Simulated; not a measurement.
# GaFe: what a guessed cell relaxes into, part 2 of 4

Where does this trial cell of GaFe go when cell and atoms are let free?

DFT PBE, scalar-relativistic, plane waves, PAW. Earlier steps stand in the parts before.

**3. Rough relaxation on the coarse mesh**

input.yaml: that of step 2 with these lines changed.

```diff
@@ -24 +24,6 @@
   spin_polarized: true
+relax:
+  adjacent_minimum: "off"
+  f_tol: 0.04
+  max_steps: 70
+  cell: { stress_tol: 0.4 }
```

Launch:

```console
$ dft run input.yaml --threads 1 --pin off --max-ram 2560MiB --backend cpu --events-out ev --progress --plain --runs-dir out
```

What it wrote:

```text
Warning: RAYON_NUM_THREADS=1 ignored (pool sized by the plan → 1); use --threads N
Engine: dft, aarch64-unknown-linux-gnu
Pseudopotentials: kind: paw
Pseudopotential: Ga, paw, valence charge 13, recommended cutoff 420 eV (normal), Ga.paw
Pseudopotential: Fe, paw, valence charge 16, recommended cutoff 420 eV (normal), Fe.paw
Functional definition: PBE
  parameter kappa = 0.804
  parameter beta = 0.06672455060314922
  exchange = pbe_x(kappa = kappa, mu = beta*pi^2/3)
  correlation = pbe_c(beta = beta)
Crystal: 2 atoms, lattice volume = 36.077 Å³
Basis set: ecut = 420 eV, 725 PW (Γ), exchange–correlation on 50×50×50 points (8 copies of the dense FFT grid, shifted against one another)
Bands: 21, of which v1, the nominal top of the filled ones, is band 15 counted from 1 (14 counted from 0)
Symmetry: 24 space group operations
Space group: F-43m (ITA 216), of the structure as read, at distance tolerance 3.3e-5 Å
Magnetic group: BNS 216.74 (UNI 1576), of the structure as read, at distance tolerance 3.3e-5 Å
k-points: 16 of 216 (time reversal used)
Non-local potential: Ga, projectors of the file, l = 0: 2, l = 1: 2, l = 2: 3, l = 3: 1
Non-local potential: Fe, projectors of the file, l = 0: 3, l = 1: 2, l = 2: 3, l = 3: 1
PAW form: soft (Blöchl's): semilocal exchange-correlation on the pseudo side does not see the compensation charge
PAW one-centre angular grid: Ga, 590 points (default); XC on 64 Gauss nodes
PAW one-centre angular grid: Fe, 590 points (default); XC on 64 Gauss nodes
Initial density: superposition of atomic densities (chi_scale 0.1, normalization cell)
Starting moments: Σ|m| = 4 μB on 1 of 2 sites
Initial wavefunctions: pseudopotential atomic-orbital guess
Functional: x = pbe(κ = 0.804, μ = 0.2195149727645171), c = pbe(β = 0.06672455060314922)
SCF iter   1: F=—  HF=-8261.278300 eV  |F-HF|=—  |Δ(HF+E_count)|=         —  Δρ=1.23e-1 (↑4.54e-2 ↓1.23e-1)  dr2=3.00e0  dr2_m=2.21e0  M=2.287 μB ∫|m|=2.658 μB  β_m=0.30  ethr=3.10e-3  ⟨swp⟩=5.2  Hψ=2762  notcnv=0
preconditioner: auto → Kerker (q_TF=auto, 2.631 Å⁻¹)  [metal: Δε(μ)=0.017 eV  Ē_g=14.046 eV  σ=0.100 eV  W_gap=0.09  n_scr=14 (ndim 8)  ℏωp=28.3 eV  f_vac=0.000  D(μ)=3.51/eV (n_scr^D=58)]
spin=Collinear: Kerker preconditioning applied to the charge; magnetization (m = ρ↑ − ρ↓) channel mixes plain (no charge-response kernel on spin).
SCF iter   2: F=—  HF=-8260.967292 eV  |F-HF|=—  |Δ(HF+E_count)|=   3.11e-1  Δρ=8.00e-2 (↑8.00e-2 ↓5.05e-2)  dr2=3.47e-1  dr2_m=1.31e0  M=2.570 μB ∫|m|=3.079 μB  β_m=0.30  ethr=3.10e-3  ⟨swp⟩=2.8  Hψ=1293  notcnv=0  defer=42
Mixer restart at iter 2: flushing history
spin-set hold released at iteration 2 (the charge has settled, or the pull on large starting moments outlasts its swing): the magnetisation degrees of freedom join the quasi-Newton model from the next iteration; the mixer history was flushed
SCF iter   3: F=—  HF=-8261.093090 eV  |F-HF|=—  |Δ(HF+E_count)|=   1.26e-1  Δρ=6.40e-2 (↑5.03e-2 ↓6.40e-2)  dr2=2.70e-1  dr2_m=1.04e0  M=2.355 μB ∫|m|=2.872 μB  β_m=0.65  ethr=1.20e-3  ⟨swp⟩=2.7  Hψ=1123  notcnv=0  defer=41
SCF iter   4: F=—  HF=-8261.274423 eV  |F-HF|=—  |Δ(HF+E_count)|=   1.81e-1  Δρ=3.86e-2 (↑3.86e-2 ↓1.73e-2)  dr2=1.73e-1  dr2_m=2.18e-1  M=2.293 μB ∫|m|=2.845 μB  β_m=0.82  ethr=9.30e-4  ⟨swp⟩=2.2  Hψ=993  notcnv=0  defer=40
SCF iter   5: F=—  HF=-8261.312055 eV  |F-HF|=—  |Δ(HF+E_count)|=   3.76e-2  Δρ=6.98e-3 (↑3.53e-3 ↓6.98e-3)  dr2=1.09e-2  dr2_m=6.68e-3  M=2.193 μB ∫|m|=2.643 μB  β_m=0.91  ethr=5.98e-4  ⟨swp⟩=2.9  Hψ=1339  notcnv=0  defer=41
SCF iter   6: F=—  HF=-8261.317442 eV  |F-HF|=—  |Δ(HF+E_count)|=   5.39e-3  Δρ=2.38e-3 (↑1.95e-3 ↓2.38e-3)  dr2=4.37e-3  dr2_m=2.35e-4  M=2.231 μB ∫|m|=2.648 μB  β_m=0.78  ethr=3.76e-5  ⟨swp⟩=2.0  Hψ=934  notcnv=0  defer=41
SCF iter   7: F=—  HF=-8261.315550 eV  |F-HF|=—  |Δ(HF+E_count)|=   1.89e-3  Δρ=1.81e-3 (↑8.44e-4 ↓1.81e-3)  dr2=7.52e-4  dr2_m=5.12e-4  M=2.241 μB ∫|m|=2.641 μB  β_m=0.79  ethr=1.51e-5  ⟨swp⟩=2.1  Hψ=1004  notcnv=0  defer=41
SCF iter   8: F=—  HF=-8261.315826 eV  |F-HF|=—  |Δ(HF+E_count)|=   2.76e-4  Δρ=1.10e-3 (↑3.46e-4 ↓1.10e-3)  dr2=6.09e-4  dr2_m=7.03e-5  M=2.241 μB ∫|m|=2.634 μB  β_m=0.90  ethr=2.59e-6  ⟨swp⟩=2.2  Hψ=941  notcnv=0  defer=40
SCF iter   9: F=—  HF=-8261.315813 eV  |F-HF|=—  |Δ(HF+E_count)|=   1.30e-5  Δρ=8.86e-5 (↑3.89e-5 ↓8.86e-5)  dr2=3.71e-6  dr2_m=4.29e-7  M=2.243 μB ∫|m|=2.636 μB  β_m=0.95  ethr=2.10e-6  ⟨swp⟩=1.5  Hψ=693  notcnv=0  defer=40
SCF iter  10: F=—  HF=-8261.315808 eV  |F-HF|=—  |Δ(HF+E_count)|=   4.45e-6  Δρ=1.02e-4 (↑3.40e-5 ↓1.02e-4)  dr2=5.43e-6  dr2_m=4.67e-7  M=2.243 μB ∫|m|=2.636 μB  β_m=0.95  ethr=1.28e-8  ⟨swp⟩=2.0  Hψ=848  notcnv=0  defer=40
SCF iter  11: F=—  HF=-8261.315808 eV  |F-HF|=—  |Δ(HF+E_count)|=   9.93e-8  Δρ=2.99e-5 (↑2.14e-5 ↓2.99e-5)  dr2=8.59e-7  dr2_m=1.22e-8  M=2.242 μB ∫|m|=2.636 μB  β_m=0.97  ethr=1.28e-8  ⟨swp⟩=2.0  Hψ=746  notcnv=0  defer=40
SCF iter  12: F=—  HF=-8261.315808 eV  |F-HF|=—  |Δ(HF+E_count)|=   2.62e-9  Δρ=1.31e-5 (↑7.24e-6 ↓1.31e-5)  dr2=1.32e-7  dr2_m=4.13e-9  M=2.242 μB ∫|m|=2.636 μB  β_m=0.99  ethr=2.96e-9  ⟨swp⟩=1.0  Hψ=632  notcnv=0  defer=40
SCF iter  13: F=-8261.315808 eV  HF=-8261.315808 eV  |F-HF|=4.95e-10  |Δ(HF+E_count)|=   5.00e-9  Δρ=1.25e-6 (↑1.25e-6 ↓7.95e-7)  dr2=9.78e-10  dr2_m=8.30e-11  M=2.242 μB ∫|m|=2.636 μB  ethr=3.45e-10  ⟨swp⟩=8.1  Hψ=2413  notcnv=0
SCF 1 converged in 13 iterations: F = -8261.315808 eV  dr2 = 9.78e-10
relax step   1: F+E_penalty+E_count = -8261.31580848 eV  Δ(F+E_penalty+E_count) = +0.000e0 eV  max|allowed force component| = 1.804e-16 eV/Å  Δτ_max = 0.0000 Å  P = +13.256 GPa  Ω = 36.077 Å³  (13 SCF iters, dr2 threshold 1.00e-7 eV, accepted)
Crystal: 2 atoms, lattice volume = 39.074 Å³
Basis set: ecut = 420 eV, 749 PW (Γ), exchange–correlation on 50×50×50 points (8 copies of the dense FFT grid, shifted against one another)
Initial density: handed on by an earlier stage of this run
Starting moments: Σ|m| = 4 μB on 1 of 2 sites; this step starts from the density that it was given
Initial wavefunctions: those handed on with the density
iter 1 solved again at ethr=3.45e-5 eV; its pass at ethr=3.10e-3 eV (dr2=1.00e-2 eV) is discarded
SCF iter   1: F=—  HF=-8261.482047 eV  |F-HF|=—  |Δ(HF+E_count)|=         —  Δρ=9.93e-3 (↑7.81e-3 ↓9.93e-3)  dr2=9.83e-3  dr2_m=2.67e-2  M=2.268 μB ∫|m|=2.733 μB  β_m=0.30  ethr=3.45e-5  ⟨swp⟩=2.2  Hψ=4117  notcnv=0
preconditioner: auto → none  [insulator: Δε(μ)=0.191 eV  Ē_g=13.893 eV  σ=0.100 eV  W_gap=0.79  n_scr=14 (ndim 8)  ℏωp=27.2 eV  f_vac=0.007  D(μ)=0.80/eV (n_scr^D=0)  ε∞_Penn≈4.8]
SCF iter   2: F=—  HF=-8261.485664 eV  |F-HF|=—  |Δ(HF+E_count)|=   3.62e-3  Δρ=8.52e-3 (↑8.52e-3 ↓3.78e-3)  dr2=1.18e-2  dr2_m=1.14e-2  M=2.265 μB ∫|m|=2.717 μB  β_m=0.39  ethr=3.39e-5  ⟨swp⟩=2.4  Hψ=950  notcnv=0
SCF iter   3: F=—  HF=-8261.492504 eV  |F-HF|=—  |Δ(HF+E_count)|=   6.84e-3  Δρ=1.06e-2 (↑2.41e-3 ↓1.06e-2)  dr2=5.16e-2  dr2_m=9.05e-3  M=2.281 μB ∫|m|=2.762 μB  β_m=0.16  ethr=3.39e-5  ⟨swp⟩=2.0  Hψ=1318  notcnv=0  recentre
SCF iter   4: F=—  HF=-8261.487212 eV  |F-HF|=—  |Δ(HF+E_count)|=   5.29e-3  Δρ=3.75e-3 (↑3.75e-3 ↓3.35e-3)  dr2=3.46e-4  dr2_m=4.39e-3  M=2.275 μB ∫|m|=2.738 μB  β_m=0.32  ethr=3.39e-5  ⟨swp⟩=2.0  Hψ=1104  notcnv=0  defer=2
SCF iter   5: F=—  HF=-8261.488526 eV  |F-HF|=—  |Δ(HF+E_count)|=   1.31e-3  Δρ=3.79e-4 (↑2.96e-4 ↓3.79e-4)  dr2=4.02e-5  dr2_m=3.13e-5  M=2.281 μB ∫|m|=2.751 μB  β_m=0.46  ethr=1.19e-6  ⟨swp⟩=2.0  Hψ=1179  notcnv=0  defer=5
SCF iter   6: F=—  HF=-8261.488541 eV  |F-HF|=—  |Δ(HF+E_count)|=   1.54e-5  Δρ=3.08e-4 (↑1.30e-4 ↓3.08e-4)  dr2=1.33e-5  dr2_m=1.49e-5  M=2.281 μB ∫|m|=2.752 μB  β_m=0.73  ethr=1.39e-7  ⟨swp⟩=2.0  Hψ=846  notcnv=0  defer=5
SCF iter   7: F=—  HF=-8261.488550 eV  |F-HF|=—  |Δ(HF+E_count)|=   8.62e-6  Δρ=7.24e-5 (↑2.78e-5 ↓7.24e-5)  dr2=1.10e-6  dr2_m=7.29e-7  M=2.281 μB ∫|m|=2.754 μB  β_m=0.82  ethr=4.59e-8  ⟨swp⟩=2.1  Hψ=886  notcnv=0  defer=5
iter 8 did not close the SCF: its close was put off until two iterations running show no level that it waits for move by more than its bar (scf_convergence_deferred on its scf_iter line)
SCF iter   8: F=-8261.488550 eV  HF=-8261.488550 eV  |F-HF|=9.44e-8  |Δ(HF+E_count)|=   5.87e-7  Δρ=1.79e-5 (↑1.79e-5 ↓6.96e-6)  dr2=1.17e-7  dr2_m=2.78e-8  M=2.281 μB ∫|m|=2.755 μB  β_m=0.91  ethr=6.90e-10  ⟨swp⟩=6.2  Hψ=3209  notcnv=0
iter 9 did not close the SCF: its close was put off until two iterations running show no level that it waits for move by more than its bar (scf_convergence_deferred on its scf_iter line)
SCF iter   9: F=-8261.488550 eV  HF=-8261.488550 eV  |F-HF|=6.62e-10  |Δ(HF+E_count)|=   2.81e-8  Δρ=3.66e-6 (↑9.32e-7 ↓3.66e-6)  dr2=3.29e-9  dr2_m=1.34e-9  M=2.281 μB ∫|m|=2.755 μB  β_m=0.95  ethr=4.02e-10  ⟨swp⟩=2.2  Hψ=2267  notcnv=0
SCF iter  10: F=-8261.488550 eV  HF=-8261.488550 eV  |F-HF|=8.11e-10  |Δ(HF+E_count)|=   2.97e-9  Δρ=1.54e-6 (↑3.10e-7 ↓1.54e-6)  dr2=1.07e-9  dr2_m=2.26e-10  M=2.281 μB ∫|m|=2.755 μB  ethr=1.13e-11  ⟨swp⟩=1.0  Hψ=1926  notcnv=0
SCF 2 converged in 10 iterations: F = -8261.488550 eV  dr2 = 1.07e-9
relax step   2: F+E_penalty+E_count = -8261.48855028 eV  Δ(F+E_penalty+E_count) = -1.727e-1 eV  max|allowed force component| = 1.631e-16 eV/Å  Δτ_max = 0.0000 Å  P = +5.744 GPa  Ω = 39.074 Å³  energy of the carried Pulay correction = -1.038e-3 eV  (10 SCF iters, dr2 threshold 2.00e-7 eV, accepted)
Crystal: 2 atoms, lattice volume = 41.722 Å³
Basis set: ecut = 420 eV, 869 PW (Γ), exchange–correlation on 50×50×50 points (8 copies of the dense FFT grid, shifted against one another)
iter 1 solved again at ethr=1.39e-5 eV; its pass at ethr=3.10e-3 eV (dr2=4.03e-3 eV) is discarded
SCF iter   1: F=—  HF=-8261.537389 eV  |F-HF|=—  |Δ(HF+E_count)|=         —  Δρ=6.59e-3 (↑6.03e-3 ↓6.59e-3)  dr2=4.17e-3  dr2_m=1.43e-2  M=2.286 μB ∫|m|=2.828 μB  β_m=0.30  ethr=1.39e-5  ⟨swp⟩=2.0  Hψ=4274  notcnv=0
preconditioner: auto → none  [insulator: Δε(μ)=0.211 eV  Ē_g=13.565 eV  σ=0.100 eV  W_gap=0.85  n_scr=14 (ndim 8)  ℏωp=26.3 eV  f_vac=0.010  D(μ)=0.67/eV (n_scr^D=0)  ε∞_Penn≈4.8]
SCF iter   2: F=—  HF=-8261.539260 eV  |F-HF|=—  |Δ(HF+E_count)|=   1.87e-3  Δρ=5.72e-3 (↑5.72e-3 ↓3.11e-3)  dr2=3.77e-3  dr2_m=6.64e-3  M=2.286 μB ∫|m|=2.821 μB  β_m=0.47  ethr=1.39e-5  ⟨swp⟩=2.6  Hψ=1024  notcnv=0
SCF iter   3: F=—  HF=-8261.543163 eV  |F-HF|=—  |Δ(HF+E_count)|=   3.90e-3  Δρ=6.86e-3 (↑1.61e-3 ↓6.86e-3)  dr2=2.45e-2  dr2_m=3.85e-3  M=2.292 μB ∫|m|=2.853 μB  β_m=0.26  ethr=1.30e-5  ⟨swp⟩=2.0  Hψ=1221  notcnv=0  recentre
SCF iter   4: F=—  HF=-8261.540806 eV  |F-HF|=—  |Δ(HF+E_count)|=   2.36e-3  Δρ=2.10e-3 (↑2.10e-3 ↓1.80e-3)  dr2=1.55e-4  dr2_m=1.40e-3  M=2.290 μB ∫|m|=2.835 μB  β_m=0.37  ethr=1.30e-5  ⟨swp⟩=2.2  Hψ=909  notcnv=0
SCF iter   5: F=—  HF=-8261.541214 eV  |F-HF|=—  |Δ(HF+E_count)|=   4.08e-4  Δρ=3.41e-4 (↑1.47e-4 ↓3.41e-4)  dr2=1.82e-5  dr2_m=1.83e-5  M=2.293 μB ∫|m|=2.843 μB  β_m=0.66  ethr=5.35e-7  ⟨swp⟩=2.1  Hψ=1198  notcnv=0
SCF iter   6: F=—  HF=-8261.541232 eV  |F-HF|=—  |Δ(HF+E_count)|=   1.83e-5  Δρ=1.48e-4 (↑7.31e-5 ↓1.48e-4)  dr2=1.34e-5  dr2_m=1.58e-6  M=2.293 μB ∫|m|=2.847 μB  β_m=0.75  ethr=6.28e-8  ⟨swp⟩=2.0  Hψ=926  notcnv=0
SCF iter   7: F=—  HF=-8261.541233 eV  |F-HF|=—  |Δ(HF+E_count)|=   5.67e-7  Δρ=2.69e-5 (↑2.69e-5 ↓1.27e-5)  dr2=3.19e-7  dr2_m=7.26e-8  M=2.293 μB ∫|m|=2.848 μB  β_m=0.88  ethr=4.60e-8  ⟨swp⟩=1.8  Hψ=837  notcnv=0
SCF iter   8: F=-8261.541233 eV  HF=-8261.541233 eV  |F-HF|=5.77e-9  |Δ(HF+E_count)|=   9.29e-8  Δρ=2.66e-6 (↑2.37e-6 ↓2.66e-6)  dr2=9.22e-10  dr2_m=1.76e-9  M=2.293 μB ∫|m|=2.848 μB  ethr=6.90e-10  ⟨swp⟩=6.4  Hψ=3092  notcnv=0
SCF 3 converged in 8 iterations: F = -8261.541233 eV  dr2 = 9.22e-10
relax step   3: F+E_penalty+E_count = -8261.54123277 eV  Δ(F+E_penalty+E_count) = -5.268e-2 eV  max|allowed force component| = 1.688e-16 eV/Å  Δτ_max = 0.0000 Å  P = +0.986 GPa  Ω = 41.722 Å³  energy of the carried Pulay correction = -1.889e-3 eV  (8 SCF iters, dr2 threshold 2.00e-7 eV, accepted)
[... 11 lines left out ...]
relax step   4: F+E_penalty+E_count = -8261.54307075 eV  Δ(F+E_penalty+E_count) = -1.838e-3 eV  max|allowed force component| = 5.089e-17 eV/Å  Δτ_max = 0.0000 Å  P = +0.114 GPa  Ω = 42.317 Å³  energy of the carried Pulay correction = -2.073e-3 eV  (7 SCF iters, dr2 threshold 2.00e-7 eV, accepted)
Basis set: ecut = 420 eV, 869 PW (Γ), exchange–correlation on 54×54×54 points (8 copies of the dense FFT grid, shifted against one another)
Initial wavefunctions: pseudopotential atomic-orbital guess (no wavefunctions were taken with the density)
iter 1 solved again at ethr=1.89e-7 eV; its pass at ethr=3.10e-3 eV (dr2=5.48e-5 eV) is discarded
SCF iter   1: F=—  HF=-8261.533095 eV  |F-HF|=—  |Δ(HF+E_count)|=         —  Δρ=9.45e-4 (↑9.45e-4 ↓7.83e-4)  dr2=4.76e-5  dr2_m=1.62e-5  M=2.299 μB ∫|m|=2.871 μB  β_m=0.30  ethr=1.89e-7  ⟨swp⟩=3.1  Hψ=4634  notcnv=0
preconditioner: auto → none  [insulator: Δε(μ)=0.144 eV  Ē_g=13.473 eV  σ=0.100 eV  W_gap=0.69  n_scr=14 (ndim 8)  ℏωp=26.2 eV  f_vac=0.009  D(μ)=0.81/eV (n_scr^D=0)  ε∞_Penn≈4.8]
SCF iter   2: F=—  HF=-8261.540812 eV  |F-HF|=—  |Δ(HF+E_count)|=   7.72e-3  Δρ=7.78e-4 (↑7.78e-4 ↓7.59e-4)  dr2=2.89e-4  dr2_m=9.63e-6  M=2.300 μB ∫|m|=2.873 μB  β_m=0.42  ethr=1.64e-7  ⟨swp⟩=2.0  Hψ=1105  notcnv=0
SCF iter   3: F=—  HF=-8261.545379 eV  |F-HF|=—  |Δ(HF+E_count)|=   4.57e-3  Δρ=7.09e-4 (↑5.59e-4 ↓7.09e-4)  dr2=4.40e-4  dr2_m=9.22e-6  M=2.299 μB ∫|m|=2.868 μB  β_m=0.33  ethr=1.64e-7  ⟨swp⟩=2.0  Hψ=1140  notcnv=0
SCF iter   4: F=—  HF=-8261.548119 eV  |F-HF|=—  |Δ(HF+E_count)|=   2.74e-3  Δρ=8.19e-5 (↑6.62e-5 ↓8.19e-5)  dr2=2.99e-6  dr2_m=4.61e-7  M=2.300 μB ∫|m|=2.871 μB  β_m=0.39  ethr=1.64e-7  ⟨swp⟩=2.0  Hψ=1106  notcnv=0
SCF iter   5: F=—  HF=-8261.548098 eV  |F-HF|=—  |Δ(HF+E_count)|=   2.13e-5  Δρ=3.07e-5 (↑3.07e-5 ↓2.12e-5)  dr2=2.91e-7  dr2_m=1.18e-7  M=2.300 μB ∫|m|=2.871 μB  β_m=0.48  ethr=1.03e-8  ⟨swp⟩=2.1  Hψ=845  notcnv=0
SCF iter   6: F=—  HF=-8261.548102 eV  |F-HF|=—  |Δ(HF+E_count)|=   4.65e-6  Δρ=1.15e-5 (↑1.15e-5 ↓1.07e-5)  dr2=1.69e-8  dr2_m=4.26e-8  M=2.300 μB ∫|m|=2.870 μB  β_m=0.74  ethr=1.00e-9  ⟨swp⟩=2.0  Hψ=807  notcnv=0
SCF iter   7: F=—  HF=-8261.548103 eV  |F-HF|=—  |Δ(HF+E_count)|=   2.27e-8  Δρ=1.11e-5 (↑4.45e-6 ↓1.11e-5)  dr2=1.02e-7  dr2_m=6.21e-9  M=2.300 μB ∫|m|=2.870 μB  β_m=0.74  ethr=5.83e-11  ⟨swp⟩=2.5  Hψ=1210  notcnv=0
SCF iter   8: F=—  HF=-8261.548103 eV  |F-HF|=—  |Δ(HF+E_count)|=   7.91e-8  Δρ=3.39e-6 (↑2.87e-6 ↓3.39e-6)  dr2=2.08e-8  dr2_m=2.33e-10  M=2.300 μB ∫|m|=2.870 μB  β_m=0.87  ethr=5.83e-11  ⟨swp⟩=2.1  Hψ=924  notcnv=0
SCF iter   9: F=-8261.548103 eV  HF=-8261.548103 eV  |F-HF|=4.89e-10  |Δ(HF+E_count)|=   8.97e-9  Δρ=7.09e-7 (↑5.84e-7 ↓7.09e-7)  dr2=8.47e-10  dr2_m=7.25e-12  M=2.300 μB ∫|m|=2.870 μB  ethr=4.41e-12  ⟨swp⟩=3.1  Hψ=2266  notcnv=0
SCF 5 converged in 9 iterations: F = -8261.548103 eV  dr2 = 8.47e-10
relax step   5: F+E_penalty+E_count = -8261.54810259 eV  Δ(F+E_penalty+E_count) = -5.032e-3 eV  max|allowed force component| = 3.701e-17 eV/Å  Δτ_max = 0.0000 Å  P = +0.385 GPa  Ω = 42.317 Å³  stress off target by 3.85e-1 GPa  SCF on the basis re-selected at this cell (its energy is not comparable with the rows above)  (9 SCF iters)
basis re-selected at this cell: Δ(F+E_penalty+E_count) = -5.032e-3 eV, ΔP = +0.271 GPa vs the last step (what re-selecting the basis moved, of the pressure what is left beyond the Pulay correction that the steps carried, after the strain that the cell walked since its last selection, with what the two solves' SCF thresholds leave and, on support functions, any second-order correction that the steps lacked; it is no measure of the basis error at this ecutwfc). The dense FFT grid was sized anew with the basis: this SCF ran on 27×27×27 points, the steps before it on 25×25×25, so part of this shift can come from that change (see relax.cell in the input reference). This SCF's stress stands 3.85e-1 GPa from its target on what of the cell is left free (relax.cell.stress_tol is 4.00e-1 GPa) and its largest allowed force component is 3.70e-17 eV/Å (relax.f_tol is 4.00e-2 eV/Å): within both
SCF converged after 9 iterations
Magnetization: 2.2996 μB (15.6498 up, 13.3502 down)
Absolute magnetization: 2.8625 μB (∫|ρ↑−ρ↓|, with the PAW one-centre terms)
Spin contamination: 0.1677 ħ² per cell (⟨S²⟩ above its minimum at these occupations)
Per-site moments (μB) at R_I (Å): [(-0.0975037146579578, 0.9880584535948358), (2.4401332217091913, 0.9880584535948358)]
Free energy (F): -8261.548103 eV
Harris-Foulkes:  -8261.548103 eV  (|F-HF|=4.89e-10)
Internal energy: -8261.544015 eV  (E = F + TS)
E sigma→0 (E₀):  -8261.546059 eV
Entropy (-TS):   -0.004088 eV (-2.044 meV/atom)
Fermi energy:    7.984692 eV
--- Per-component energies (eV) ---
  E_band       = -431.949605
  E_kinetic    = 463.540132
  E_local      = -5097.194816  (includes V_loc(G=0)·N_el)
  E_nonlocal   = 646.380434
  E_hartree    = 2235.806795
  E_xc         = -184.630651
  E_vxc        = -206.280480  (∫ρ·V_xc dr)
  E_paw        = -3355.066288  (= ΣΔE_a)
  E_vpaw       = -710.007180  (= ΣTr[D̂ρ^β])
  E_aug_tail   = 0.000837  (compensation charges beyond the density's cutoff)
  E_ewald      = -2970.380458
  E_smearing   = -0.004088  (= −TS)
  E_closure    = -0.000000  (closes the sum)
  Σ components = -8261.548103   (vs F -8261.548103, Δ=0.00e0)
--- Forces (eV/Å), atoms counted from 1 ---
  atom   1  Ga    -0.00000000    -0.00000000    -0.00000000
  atom   2  Fe    -0.00000000     0.00000000    -0.00000000
  max |Σ_I F_I| component: 4.16e-17 eV/Å
--- Stress (GPa, compression-positive) ---
        0.385044       0.000000       0.000000
        0.000000       0.385044      -0.000000
        0.000000      -0.000000       0.385044
  P = ⅓ Tr σ = 0.3850 GPa (3.850 kbar)
--- Band table (eV; the first three rows and the last of 32) ---
  k-point 0 ↑: bands = ["-80.2579", "-46.3375", "-46.3375", "-46.3375", "-6.3179", "-6.3179", "-6.3179", "-6.2711", "-6.2711", "-0.2799", "5.3748", "5.3748", "5.3748", "5.5635", "5.5635", "14.3947", "14.3947", "14.3947", "15.7689", "16.0327", "16.0327"]
  k-point 1 ↑: bands = ["-80.2579", "-46.3380", "-46.3376", "-46.3376", "-6.3191", "-6.3154", "-6.3154", "-6.2696", "-6.2696", "0.0899", "5.2740", "5.3862", "5.3862", "5.6011", "5.6011", "11.2723", "13.5079", "13.5079", "15.6566", "16.9705", "16.9705"]
  k-point 2 ↑: bands = ["-80.2578", "-46.3389", "-46.3378", "-46.3378", "-6.3222", "-6.3110", "-6.3110", "-6.2657", "-6.2657", "1.0769", "5.0727", "5.3177", "5.3177", "5.7850", "5.7850", "8.0490", "12.5534", "12.5534", "15.4070", "16.9810", "16.9810"]
  k-point 15 ↓: bands = ["-77.4679", "-43.6069", "-43.6061", "-43.6058", "-6.3541", "-6.3294", "-6.3197", "-6.3064", "-6.2822", "2.7131", "5.7124", "7.0888", "7.4707", "7.9043", "8.1284", "8.8280", "9.0115", "10.0584", "15.6899", "16.4376", "20.0104"]
--- Relaxed structure (4 steps of the walk, 4 accepted, 1 SCFs on fresh bases) ---
  F+E_penalty+E_count = -8261.54810259 eV   max|allowed force component| = 3.701e-17 eV/Å   (the final SCF, on the basis selected at the relaxed cell)
  cell:  # Å, volume = 42.3169 Å³
    - [-3.97439018565856e-33, 2.765846371675461, 2.765846371675461]
    - [2.765846371675461, 1.783380211513454e-34, 2.765846371675461]
    - [2.765846371675461, 2.765846371675461, 5.3501406345403655e-34]
  atoms:
    - { symbol: Ga, position: [-7.6954574790975675e-34, 8.919387098039526e-34, 6.379733138734962e-34] }
    - { symbol: Fe, position: [0.25, 0.25, 0.25] }
--- Löwdin populations: 2 sites ---
  site symbol       q [e]    m [muB]
     0     Ga     13.5411    -0.3458
     1     Fe     15.3727     2.6477
  spilling = 0.002972 (of n_electrons = 29.000000)
```

It took 15 s on 1 thread of Arm Neoverse V2, shared host; peak memory 0.33 GiB.

The steps of the relaxation:

```
step  energy from step 1 (eV/cell)  largest force component (eV/Å)  pressure (GPa)  volume (Å³)
   1                        0.0000                          0.0000           13.26        36.08
   2                       -0.1727                          0.0000            5.74        39.07
   3                       -0.2254                          0.0000            0.99        41.72
   4                       -0.2273                          0.0000            0.11        42.32
   5                       -0.2323                          0.0000            0.39        42.32
```

Step 1 is the start. Step 5 repeats the geometry before it on a plane-wave basis chosen anew for that cell, so its energy need not be comparable with the rows above.

Lengths and angles in the start's conventional setting:

|  | before | after | change |
| --- | --- | --- | --- |
| a (Å) | 5.245 | 5.532 | +5.5 % |
| b (Å) | 5.245 | 5.532 | +5.5 % |
| c (Å) | 5.245 | 5.532 | +5.5 % |
| volume (Å³/atom) | 18.04 | 21.16 | +17.3 % |
| shortest distance (Å) | 2.271 | 2.395 | +5.5 % |
| space group (0.01 Å) | F-43m | F-43m | same |

The run keeps the 24 symmetry operations of the start, so it could not have lowered the symmetry.

Per atom:

| atom | moment in the atom's sphere (μB) | Löwdin electrons |
| --- | --- | --- |
| Ga1 | -0.10 | 13.54 |
| Fe2 | 2.44 | 15.37 |

(Part 2 of 4 ends here.)
